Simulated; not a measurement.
# C2H7AlGeO: one molecule under many settings

Aim: run C2H7AlGeO under a spread of inputs, and see what each costs and gives.

The runs use an electronic-structure code, Gaussian basis; the settings change from run to run.

**1. The relaxed structure**

The geometry comes from an earlier relaxation with PBE0-D4 in a triple-zeta def2 set; it is a stationary point, not always the lowest conformer.

SMILES `[CH3][GeH]1[CH2][O][AlH]1`, 12 atoms, charge 0, spin multiplicity 1.

Atoms are counted from 1 here; the program's logs count them from 0.

Bond lengths: C1–Ge2 1.962 Å, C1–H6 1.091 Å, C1–H7 1.090 Å, C1–H8 1.091 Å, Ge2–C3 2.023 Å, Ge2–Al5 2.446 Å, Ge2–H9 1.546 Å, C3–O4 1.432 Å, C3–H10 1.094 Å, C3–H11 1.095 Å, O4–Al5 1.723 Å, Al5–H12 1.585 Å. Angles: Ge2–C1–H6 110.0°, Ge2–C1–H7 110.4°, Ge2–C1–H8 110.3°, H6–C1–H7 108.9°, H6–C1–H8 108.5°, H7–C1–H8 108.7°, C1–Ge2–C3 114.7°, C1–Ge2–Al5 124.9°, C1–Ge2–H9 108.5°, C3–Ge2–Al5 68.6°, C3–Ge2–H9 112.5°, Al5–Ge2–H9 120.8°, Ge2–C3–O4 104.1°, Ge2–C3–H10 112.4°, Ge2–C3–H11 111.8°, O4–C3–H10 110.1°, O4–C3–H11 110.1°, H10–C3–H11 108.4° and more.

**2. B3LYP5/def2-mTZVP**

The input, in.yaml:

```yaml
crystal:
  periodic: [false, false, false]
  atoms:
    - {symbol: C, position_ang: [-1.806798, 0.566196, -0.692538]}
    - {symbol: Ge, position_ang: [-0.060526, -0.327202, -0.672375]}
    - {symbol: C, position_ang: [0.600972, -0.845998, 1.167808]}
    - {symbol: O, position_ang: [1.829520, -0.125215, 1.311855]}
    - {symbol: Al, position_ang: [2.063240, 0.764962, -0.144879]}
    - {symbol: H, position_ang: [-2.596100, -0.151319, -0.462405]}
    - {symbol: H, position_ang: [-1.831952, 1.367666, 0.046423]}
    - {symbol: H, position_ang: [-2.002323, 0.992654, -1.677122]}
    - {symbol: H, position_ang: [-0.113111, -1.529029, -1.643993]}
    - {symbol: H, position_ang: [0.783365, -1.920849, 1.258225]}
    - {symbol: H, position_ang: [-0.103174, -0.548638, 1.951694]}
    - {symbol: H, position_ang: [3.313890, 1.701570, -0.408595]}
basis:
  gaussian: {orbitals: def2-mTZVP}
hamiltonian: {xc: {name: B3LYP5}}
```

Run with:

```
dft run in.yaml --threads 4 --pin off --events-out ev --progress --plain --max-ram 10444MiB
```

Log:

```text
Functional definition: B3LYP5
  name "B3LYP5"
  cite "Stephens, Devlin, Chabalowski & Frisch, J. Phys. Chem. 98, 11623 (1994) doi:10.1021/j100096a001"
  cite "Becke, Phys. Rev. A 38, 3098 (1988) doi:10.1103/PhysRevA.38.3098"
  cite "Lee, Yang & Parr, Phys. Rev. B 37, 785 (1988) doi:10.1103/PhysRevB.37.785"
  cite "Vosko, Wilk & Nusair, Can. J. Phys. 58, 1200 (1980) doi:10.1139/p80-159"
  parameter a0 = 0.2
  parameter ax = 0.72
  parameter ac = 0.81
  exchange = (1 - a0 - ax)*slater_x + ax*b88_x + a0*exact_x
  correlation = (1 - ac)*vwn5_c + ac*lyp_c
1460 factors; their error is unknown
mean field evaluation 1: about -67332.3597 eV, gradient 8.3e1 eV
mean field evaluation 2: about -67257.1687 eV, gradient 1.9e2 eV
mean field evaluation 4: about -67346.0753 eV, gradient 1.4e1 eV
mean field evaluation 8: about -67346.4641 eV, gradient 8.6e-2 eV
mean field evaluation 16: about -67346.6255 eV, gradient 5.5e-5 eV
mean field -67346.62551870 eV, -2474.9428386300 hartree, gradient 5.5e-5 eV, S^2 0.000000; 0 other end points of the search recorded, 0 dependent functions left out
reference -67346.62583772 eV, -2474.9428503537 hartree; 36, 36 occupied and 105, 105 virtual orbitals, 1460 factors
Total energy: -67346.62583772 eV, -2474.9428503537 hartree
```

Wall time 2 s (4 threads of Arm Neoverse V2, shared host).

**3. PBE/cc-pVTZ**

This run has the search for lower states set to light.

Edit in.yaml of step 2 so:

```diff
@@ -16,3 +16,5 @@
 basis:
-  gaussian: {orbitals: def2-mTZVP}
-hamiltonian: {xc: {name: B3LYP5}}
+  gaussian: {orbitals: cc-pVTZ}
+hamiltonian: {xc: {name: PBE}}
+scf: {lower_state_search: light}
+output: {forces: true}
```

Same command.

Log:

```text
Functional definition: PBE
  name "PBE"
  cite "Perdew, Burke & Ernzerhof, Phys. Rev. Lett. 77, 3865 (1996) doi:10.1103/PhysRevLett.77.3865"
  parent pbe
  parameter kappa = 0.804
  parameter beta = 0.06672455060314922
  exchange = pbe_x(kappa = kappa, mu = beta*pi^2/3)
  correlation = pbe_c(beta = beta)
1545 factors; their error is unknown
mean field evaluation 1: about -67318.2883 eV, gradient 9.1e1 eV
mean field evaluation 2: about -67148.3751 eV, gradient 2.3e2 eV
mean field evaluation 4: about -67335.5745 eV, gradient 1.4e1 eV
mean field evaluation 8: about -67336.1156 eV, gradient 2.5e-1 eV
mean field evaluation 16: about -67336.0860 eV, gradient 5.3e-3 eV
mean field -67336.08603795 eV, -2474.5555198563 hartree, gradient 7.1e-6 eV, S^2 0.000000; 0 other end points of the search recorded, 0 dependent functions left out
the calculation of the forces begins
reference -67336.08608915 eV, -2474.5555217378 hartree; 36, 36 occupied and 229, 229 virtual orbitals, 1545 factors
Total energy: -67336.08608915 eV, -2474.5555217378 hartree
Atom 0 at    -1.806798     0.566196    -0.692538 Å, force    -0.079130     0.027570    -0.011703 eV/Å
Atom 1 at    -0.060526    -0.327202    -0.672375 Å, force     0.025722     0.005520    -0.157729 eV/Å
Atom 2 at     0.600972    -0.845998     1.167808 Å, force    -0.203891    -0.155150     0.027389 eV/Å
Atom 3 at     1.829520    -0.125215     1.311855 Å, force     0.368257    -0.090207     0.636375 eV/Å
Atom 4 at     2.063240     0.764962    -0.144879 Å, force     0.084518     0.325607    -0.547015 eV/Å
Atom 5 at    -2.596100    -0.151319    -0.462405 Å, force    -0.156182    -0.137937     0.039667 eV/Å
Atom 6 at    -1.831952     1.367666     0.046423 Å, force    -0.003178     0.153177     0.136845 eV/Å
Atom 7 at    -2.002323     0.992654    -1.677122 Å, force    -0.043032     0.084669    -0.188713 eV/Å
Atom 8 at    -0.113111    -1.529029    -1.643993 Å, force    -0.014531    -0.135007    -0.112729 eV/Å
Atom 9 at     0.783365    -1.920849     1.258225 Å, force     0.028161    -0.234759     0.019099 eV/Å
Atom 10 at    -0.103174    -0.548638     1.951694 Å, force    -0.160064     0.055639     0.164243 eV/Å
Atom 11 at     3.313890     1.701570    -0.408595 Å, force     0.153350     0.100878    -0.005729 eV/Å
Dipole moment:    -0.247248     0.087228    -0.176844 e Å
```

Run time: 3.8 s. Hardware: 4 threads of Arm Neoverse V2, shared host.

Largest force 0.741 eV/Å, dipole 1.52 D.

**4. wB97M-V/6-31G***

Edit in.yaml of step 3 so:

```diff
@@ -16,5 +16,4 @@
 basis:
-  gaussian: {orbitals: cc-pVTZ}
-hamiltonian: {xc: {name: PBE}}
-scf: {lower_state_search: light}
+  gaussian: {orbitals: "6-31G*"}
+hamiltonian: {xc: {name: wB97M-V}}
 output: {forces: true}
```

The command is unchanged.

Log:

```text
Functional definition: wB97M-V
  name "wB97M-V"
  cite "Mardirossian & Head-Gordon, J. Chem. Phys. 144, 214110 (2016) doi:10.1063/1.4952647"
  cite "Becke, J. Chem. Phys. 107, 8554 (1997) doi:10.1063/1.475007"
  cite "Vydrov & Van Voorhis, J. Chem. Phys. 133, 244103 (2010) doi:10.1063/1.3521275"
  # Of w^i u^j: cxij and so on, Table III.
  parameter omega = 0.3/bohr
  parameter cx = 0.15
  parameter cx01 = 1.007
  parameter cx10 = 0.259
  parameter css00 = 0.443
  parameter css04 = -1.437
  parameter css10 = -4.535
  parameter css20 = -3.390
  parameter css43 = 4.278
  parameter cos00 = 1.000
  parameter cos10 = 1.358
  parameter cos20 = 2.924
  parameter cos21 = -8.812
  parameter cos60 = -1.390
  parameter cos61 = 9.142
  parameter b = 6.0
  parameter c = 0.01
  gx(w, u) = 1 - cx + cx01*u + cx10*w
  gss(w, u) = css00 + css04*u^4 + css10*w + css20*w^2 + css43*w^4*u^3
  gos(w, u) = cos00 + cos10*w + (cos20 + cos21*u)*w^2 + (cos60 + cos61*u)*w^6
  exchange = spin_sum(e_x_unif_sr(omega)*gx(b97_w, b97_u_x)) + cx*exact_x_sr(omega) + exact_x_lr(omega)
  correlation = spin_sum(e_c_pw_mod_same_spin*gss(b97_w, b97_u_same))
      + integral(e_c_pw_mod_opposite_spin*gos(b97_w_opposite, b97_u_opposite)) + vv10(b, c)
1112 factors; integrals over basis functions are off by at most 5.8e-4 eV
307 factors; integrals over basis functions are off by at most 3.8e-6 eV
mean field evaluation 1: about -67331.4188 eV, gradient 5.2e1 eV
mean field evaluation 2: about -67329.2324 eV, gradient 6.5e1 eV
mean field evaluation 4: about -67336.9451 eV, gradient 2.5e0 eV
mean field evaluation 8: about -67337.0707 eV, gradient 2.1e-1 eV
mean field evaluation 16: about -67337.0708 eV, gradient 1.3e-4 eV
mean field -67337.07080466 eV, -2474.5917093654 hartree, gradient 4.9e-5 eV, S^2 0.000000; 0 other end points of the search recorded, 0 dependent functions left out
the calculation of the forces begins
reference -67337.07086123 eV, -2474.5917114442 hartree; 36, 36 occupied and 77, 77 virtual orbitals, 1112 factors
Total energy: -67337.07086123 eV, -2474.5917114442 hartree
Atom 0 at    -1.806798     0.566196    -0.692538 Å, force     0.093054    -0.076159     0.004719 eV/Å
Atom 1 at    -0.060526    -0.327202    -0.672375 Å, force     0.102671     0.042699    -0.007717 eV/Å
Atom 2 at     0.600972    -0.845998     1.167808 Å, force    -0.271085    -0.094633    -0.157502 eV/Å
Atom 3 at     1.829520    -0.125215     1.311855 Å, force     0.223685    -0.028214     0.323194 eV/Å
Atom 4 at     2.063240     0.764962    -0.144879 Å, force    -0.008134     0.148369    -0.297514 eV/Å
Atom 5 at    -2.596100    -0.151319    -0.462405 Å, force    -0.066302    -0.040054     0.018263 eV/Å
Atom 6 at    -1.831952     1.367666     0.046423 Å, force    -0.014519     0.068353     0.056190 eV/Å
Atom 7 at    -2.002323     0.992654    -1.677122 Å, force    -0.018391     0.040254    -0.071114 eV/Å
Atom 8 at    -0.113111    -1.529029    -1.643993 Å, force     0.003953     0.017716     0.033161 eV/Å
Atom 9 at     0.783365    -1.920849     1.258225 Å, force     0.019978    -0.058311     0.030462 eV/Å
Atom 10 at    -0.103174    -0.548638     1.951694 Å, force    -0.024270     0.009051     0.063944 eV/Å
Atom 11 at     3.313890     1.701570    -0.408595 Å, force    -0.040640    -0.029071     0.003914 eV/Å
Dipole moment:    -0.275387     0.090827    -0.242848 e Å
```

Run time: 9 s. Hardware: 4 threads of Arm Neoverse V2, shared host.

Largest force 0.394 eV/Å, dipole 1.82 D.

**5. PBE/ANO-RCC-VTZP**

Set apart from the defaults: charge +1, multiplicity 2, density fitting with def2-universal-jkfit, D3(BJ) with three-body dispersion.

Edit in.yaml of step 4 so:

```diff
@@ -16,4 +16,6 @@
 basis:
-  gaussian: {orbitals: "6-31G*"}
-hamiltonian: {xc: {name: wB97M-V}}
+  gaussian: {orbitals: ANO-RCC-VTZP, fitting: {mean_field: def2-universal-jkfit}}
+total_charge: 1
+magnetization: {spin_polarized: true, initial_magnetization: 1}
+hamiltonian: {xc: {name: PBE}, dispersion: d3bjatm}
 output: {forces: true}
```

Launched as before.

Log:

```text
Functional definition: PBE
  name "PBE"
  cite "Perdew, Burke & Ernzerhof, Phys. Rev. Lett. 77, 3865 (1996) doi:10.1103/PhysRevLett.77.3865"
  parent pbe
  parameter kappa = 0.804
  parameter beta = 0.06672455060314922
  exchange = pbe_x(kappa = kappa, mu = beta*pi^2/3)
  correlation = pbe_c(beta = beta)
747 factors; integrals over basis functions are off by at most 9.9e-1 eV
mean field evaluation 1: about -67904.6464 eV, gradient 8.6e1 eV
mean field evaluation 2: about -67616.4919 eV, gradient 1.9e2 eV
mean field evaluation 4: about -67933.3610 eV, gradient 2.4e1 eV
mean field evaluation 8: about -67935.9012 eV, gradient 6.6e-1 eV
mean field evaluation 16: about -67935.9026 eV, gradient 1.5e-3 eV
mean field evaluation 32: about -67935.8102 eV, gradient 3.7e0 eV
mean field -67935.90262167 eV, -2496.5983727375 hartree, gradient 2.6e-5 eV, S^2 0.753856; 7 other end points of the search recorded, 0 dependent functions left out
the calculation of the forces begins
reference -67935.90269345 eV, -2496.5983753754 hartree; 36, 35 occupied and 229, 230 virtual orbitals, 747 factors
Total energy: -67936.15662899 eV, -2496.6077073344 hartree
Relativity: scalar
Atom 0 at    -1.806798     0.566196    -0.692538 Å, force     0.501736     0.246712     0.183214 eV/Å
Atom 1 at    -0.060526    -0.327202    -0.672375 Å, force    -2.476219    -0.611695    -1.536504 eV/Å
Atom 2 at     0.600972    -0.845998     1.167808 Å, force     2.099020     0.729557     1.401543 eV/Å
Atom 3 at     1.829520    -0.125215     1.311855 Å, force    -0.372250    -0.521694     0.563860 eV/Å
Atom 4 at     2.063240     0.764962    -0.144879 Å, force     0.803566     0.127308     0.662457 eV/Å
Atom 5 at    -2.596100    -0.151319    -0.462405 Å, force    -0.089624    -0.313217    -0.003064 eV/Å
Atom 6 at    -1.831952     1.367666     0.046423 Å, force    -0.003513     0.126572     0.131281 eV/Å
Atom 7 at    -2.002323     0.992654    -1.677122 Å, force    -0.017293    -0.004133    -0.268929 eV/Å
Atom 8 at    -0.113111    -1.529029    -1.643993 Å, force     0.188811     0.104643    -0.000879 eV/Å
Atom 9 at     0.783365    -1.920849     1.258225 Å, force    -0.031953    -0.356216    -0.639241 eV/Å
Atom 10 at    -0.103174    -0.548638     1.951694 Å, force    -0.488501     0.404666    -0.235581 eV/Å
Atom 11 at     3.313890     1.701570    -0.408595 Å, force    -0.113781     0.067499    -0.258158 eV/Å
Dipole moment:     0.089728     0.248415    -0.212385 e Å
```

It took 24 s on 4 threads of Arm Neoverse V2, shared host; peak memory 0.8 GiB.

Largest force 2.978 eV/Å, ⟨S²⟩ 0.754.

**6. r2SCAN50/cc-pVTZ**

Set apart from the defaults: charge +1, multiplicity 2, the search for lower states set to off.

Edit in.yaml of step 5 so:

```diff
@@ -16,6 +16,7 @@
 basis:
-  gaussian: {orbitals: ANO-RCC-VTZP, fitting: {mean_field: def2-universal-jkfit}}
+  gaussian: {orbitals: cc-pVTZ}
 total_charge: 1
 magnetization: {spin_polarized: true, initial_magnetization: 1}
-hamiltonian: {xc: {name: PBE}, dispersion: d3bjatm}
+hamiltonian: {xc: {name: r2SCAN50}}
+scf: {lower_state_search: off}
 output: {forces: true}
```

Launched as before.

Log:

```text
Functional definition: r2SCAN50
  name "r2SCAN50"
  cite "Bursch, Neugebauer, Ehlert & Grimme, J. Chem. Phys. 156, 134105 (2022) doi:10.1063/5.0086040"
  cite "Furness, Kaplan, Ning, Perdew & Sun, J. Phys. Chem. Lett. 11, 8208 (2020) doi:10.1021/acs.jpclett.0c02405"
  cite "Furness, Kaplan, Ning, Perdew & Sun, J. Phys. Chem. Lett. 11, 9248 (2020) doi:10.1021/acs.jpclett.0c03077"
  parent r2scan
  parameter a = 0.5
  parameter k0 = 0.174
  parameter k1 = 0.065
  parameter a1 = 4.9479
  exchange = (1 - a)*r2scan_x(k0 = k0, k1 = k1, a1 = a1) + a*exact_x
  correlation = r2scan_c
these checks for a lower state are left out or cut short: stability, starts, cluster_reference, orbital_swaps, neighbouring_geometries, increment
1742 factors; their error is unknown
mean field evaluation 1: about -67324.5723 eV, gradient 5.8e1 eV
mean field evaluation 2: about -67274.5279 eV, gradient 1.1e2 eV
mean field evaluation 4: about -67338.7526 eV, gradient 6.7e0 eV
mean field evaluation 8: about -67339.0572 eV, gradient 3.2e-1 eV
mean field evaluation 16: about -67339.5257 eV, gradient 3.8e-2 eV
mean field evaluation 32: about -67339.5257 eV, gradient 1.5e-5 eV
mean field -67339.52573826 eV, -2474.6819265110 hartree, gradient 5.4e-6 eV, S^2 0.769853; 0 other end points of the search recorded, 0 dependent functions left out
the calculation of the forces begins
reference -67339.52574942 eV, -2474.6819269213 hartree; 36, 35 occupied and 229, 230 virtual orbitals, 1742 factors
Total energy: -67339.52574942 eV, -2474.6819269213 hartree
Atom 0 at    -1.806798     0.566196    -0.692538 Å, force     0.505349     0.457532    -0.004704 eV/Å
Atom 1 at    -0.060526    -0.327202    -0.672375 Å, force    -3.430977    -1.373004    -1.017215 eV/Å
Atom 2 at     0.600972    -0.845998     1.167808 Å, force     2.303198     0.886077     1.258116 eV/Å
Atom 3 at     1.829520    -0.125215     1.311855 Å, force    -0.805170    -0.207263    -0.595006 eV/Å
Atom 4 at     2.063240     0.764962    -0.144879 Å, force     1.518342    -0.083595     1.986503 eV/Å
Atom 5 at    -2.596100    -0.151319    -0.462405 Å, force     0.355438    -0.008477    -0.082168 eV/Å
Atom 6 at    -1.831952     1.367666     0.046423 Å, force    -0.021470    -0.251165    -0.224616 eV/Å
Atom 7 at    -2.002323     0.992654    -1.677122 Å, force     0.041050    -0.178593     0.246792 eV/Å
Atom 8 at    -0.113111    -1.529029    -1.643993 Å, force     0.311993     0.444641     0.091184 eV/Å
Atom 9 at     0.783365    -1.920849     1.258225 Å, force    -0.164915     0.242822    -0.651235 eV/Å
Atom 10 at    -0.103174    -0.548638     1.951694 Å, force    -0.120085     0.206315    -0.665948 eV/Å
Atom 11 at     3.313890     1.701570    -0.408595 Å, force    -0.492752    -0.135291    -0.341702 eV/Å
Dipole moment:     0.038013     0.254047    -0.334698 e Å
Checks for a lower state left out: stability, starts, cluster_reference, orbital_swaps, neighbouring_geometries, increment
```

Wall time 18 s (4 threads of Arm Neoverse V2, shared host); peak memory 1 GiB.

Largest force 3.833 eV/Å, ⟨S²⟩ 0.770.

**7. B97/def2-TZVP**

Edit in.yaml of step 6 so:

```diff
@@ -16,7 +16,4 @@
 basis:
-  gaussian: {orbitals: cc-pVTZ}
-total_charge: 1
-magnetization: {spin_polarized: true, initial_magnetization: 1}
-hamiltonian: {xc: {name: r2SCAN50}}
-scf: {lower_state_search: off}
+  gaussian: {orbitals: def2-TZVP}
+hamiltonian: {xc: {name: B97}}
 output: {forces: true}
```

Same command.

Log:

```text
Functional definition: B97
  name "B97"
  cite "Becke, J. Chem. Phys. 107, 8554 (1997) doi:10.1063/1.475007"
  parameter cx = 0.1943
  parameter cx0 = 0.8094
  parameter cx1 = 0.5073
  parameter cx2 = 0.7481
  parameter css0 = 0.1737
  parameter css1 = 2.3487
  parameter css2 = -2.4868
  parameter cos0 = 0.9454
  parameter cos1 = 0.7471
  parameter cos2 = -4.5961
  exchange = spin_sum(e_x_unif_s*poly(b97_u_x, cx0, cx1, cx2)) + cx*exact_x
  correlation = spin_sum(e_c_pw_same_spin*poly(b97_u_same, css0, css1, css2))
      + integral(e_c_pw_opposite_spin*poly(b97_u_opposite, cos0, cos1, cos2))
1467 factors; their error is unknown
mean field evaluation 1: about -67334.6018 eV, gradient 7.9e1 eV
mean field evaluation 2: about -67275.0162 eV, gradient 1.7e2 eV
mean field evaluation 4: about -67347.2636 eV, gradient 1.2e1 eV
mean field evaluation 8: about -67347.5447 eV, gradient 8.2e-2 eV
mean field evaluation 16: about -67347.7489 eV, gradient 1.9e-4 eV
mean field -67347.74893989 eV, -2474.9841235970 hartree, gradient 4.1e-5 eV, S^2 0.000000; 0 other end points of the search recorded, 0 dependent functions left out
the calculation of the forces begins
reference -67347.74897173 eV, -2474.9841247672 hartree; 36, 36 occupied and 184, 184 virtual orbitals, 1467 factors
Total energy: -67347.74897173 eV, -2474.9841247672 hartree
Atom 0 at    -1.806798     0.566196    -0.692538 Å, force    -0.159431     0.064451    -0.010293 eV/Å
Atom 1 at    -0.060526    -0.327202    -0.672375 Å, force     0.070876    -0.034372    -0.179271 eV/Å
Atom 2 at     0.600972    -0.845998     1.167808 Å, force    -0.183689    -0.186767     0.112103 eV/Å
Atom 3 at     1.829520    -0.125215     1.311855 Å, force     0.245462     0.062161     0.186478 eV/Å
Atom 4 at     2.063240     0.764962    -0.144879 Å, force     0.145020     0.150464    -0.130422 eV/Å
Atom 5 at    -2.596100    -0.151319    -0.462405 Å, force    -0.054250    -0.023194     0.009179 eV/Å
Atom 6 at    -1.831952     1.367666     0.046423 Å, force    -0.017147     0.043081     0.031400 eV/Å
Atom 7 at    -2.002323     0.992654    -1.677122 Å, force    -0.023912     0.025958    -0.045541 eV/Å
Atom 8 at    -0.113111    -1.529029    -1.643993 Å, force    -0.010888    -0.058621    -0.044045 eV/Å
Atom 9 at     0.783365    -1.920849     1.258225 Å, force     0.009797    -0.056279     0.020037 eV/Å
Atom 10 at    -0.103174    -0.548638     1.951694 Å, force    -0.029847     0.006407     0.053849 eV/Å
Atom 11 at     3.313890     1.701570    -0.408595 Å, force     0.008008     0.006710    -0.003473 eV/Å
Dipole moment:    -0.238276     0.102532    -0.216363 e Å
```

Run time: 9 s. Hardware: 4 threads of Arm Neoverse V2, shared host; peak memory 0.73 GiB.

Largest force 0.314 eV/Å, dipole 1.62 D.

**8. B2GP-PLYP/6-31G**

This run has density fitting with cc-pVTZ-jkfit, high accuracy.

Edit in.yaml of step 7 so:

```diff
@@ -16,4 +16,5 @@
 basis:
-  gaussian: {orbitals: def2-TZVP}
-hamiltonian: {xc: {name: B97}}
+  gaussian: {orbitals: 6-31G, fitting: {mean_field: cc-pVTZ-jkfit}}
+hamiltonian: {xc: {name: B2GP-PLYP}}
+accuracy: high
 output: {forces: true}
```

The command is unchanged.

Log:

```text
Functional definition: B2GP-PLYP
  name "B2GP-PLYP"
  cite "Karton, Tarnopolsky, Lamère, Schatz & Martin, J. Phys. Chem. A 112, 12868 (2008) doi:10.1021/jp801805p"
  cite "Becke, Phys. Rev. A 38, 3098 (1988) doi:10.1103/PhysRevA.38.3098"
  cite "Lee, Yang & Parr, Phys. Rev. B 37, 785 (1988) doi:10.1103/PhysRevB.37.785"
  parameter a = 0.65
  parameter c = 0.36
  exchange = (1 - a)*b88_x + a*exact_x
  correlation = (1 - c)*lyp_c + c*(mp2_os + mp2_ss)
775 factors; integrals over basis functions are off by at most 2.6e-2 eV
mean field evaluation 1: about -67301.6061 eV, gradient 4.6e1 eV
mean field evaluation 2: about -67301.6055 eV, gradient 4.6e1 eV
mean field evaluation 4: about -67306.2302 eV, gradient 6.7e0 eV
mean field evaluation 8: about -67306.3309 eV, gradient 8.8e-2 eV
mean field evaluation 16: about -67306.3309 eV, gradient 9.5e-6 eV
mean field -67306.33093718 eV, -2473.4620400715 hartree, gradient 5.1e-8 eV, S^2 0.000000; 0 other end points of the search recorded, 0 dependent functions left out
17 core orbitals not correlated: weight in the atoms' cores, before any rotation towards them, 1.000 or more for the frozen orbitals, at most 0.000 for the correlated occupied ones
reference -67306.33095919 eV, -2473.4620408807 hartree; 19, 19 occupied and 47, 47 virtual orbitals, 775 factors
second order -17.65137353 eV of doubles, -0.00000000 eV of singles
the calculation of the forces begins
Total energy: -67312.68545366 eV, -2473.6955642452 hartree
Atom 0 at    -1.806798     0.566196    -0.692538 Å, force    -0.107813     0.035607    -0.007920 eV/Å
Atom 1 at    -0.060526    -0.327202    -0.672375 Å, force    -0.173427    -0.173954    -0.257123 eV/Å
Atom 2 at     0.600972    -0.845998     1.167808 Å, force    -1.328600    -1.029978     0.353542 eV/Å
Atom 3 at     1.829520    -0.125215     1.311855 Å, force     0.936800    -0.000427     1.173647 eV/Å
Atom 4 at     2.063240     0.764962    -0.144879 Å, force     0.668833     1.058162    -1.267699 eV/Å
Atom 5 at    -2.596100    -0.151319    -0.462405 Å, force    -0.060403    -0.007963     0.008908 eV/Å
Atom 6 at    -1.831952     1.367666     0.046423 Å, force    -0.021255     0.044306     0.029687 eV/Å
Atom 7 at    -2.002323     0.992654    -1.677122 Å, force    -0.037236     0.033171    -0.037231 eV/Å
Atom 8 at    -0.113111    -1.529029    -1.643993 Å, force     0.015345    -0.016575    -0.031536 eV/Å
Atom 9 at     0.783365    -1.920849     1.258225 Å, force    -0.039783     0.016276     0.053645 eV/Å
Atom 10 at    -0.103174    -0.548638     1.951694 Å, force     0.008144    -0.060963     0.003631 eV/Å
Atom 11 at     3.313890     1.701570    -0.408595 Å, force     0.139395     0.102339    -0.021551 eV/Å
Dipole moment:    -0.358102     0.102963    -0.357881 e Å
```

Wall time 9 s (4 threads of Arm Neoverse V2, shared host).

Largest force 1.782 eV/Å, dipole 2.48 D.

(Part 1 of 2 ends here.)
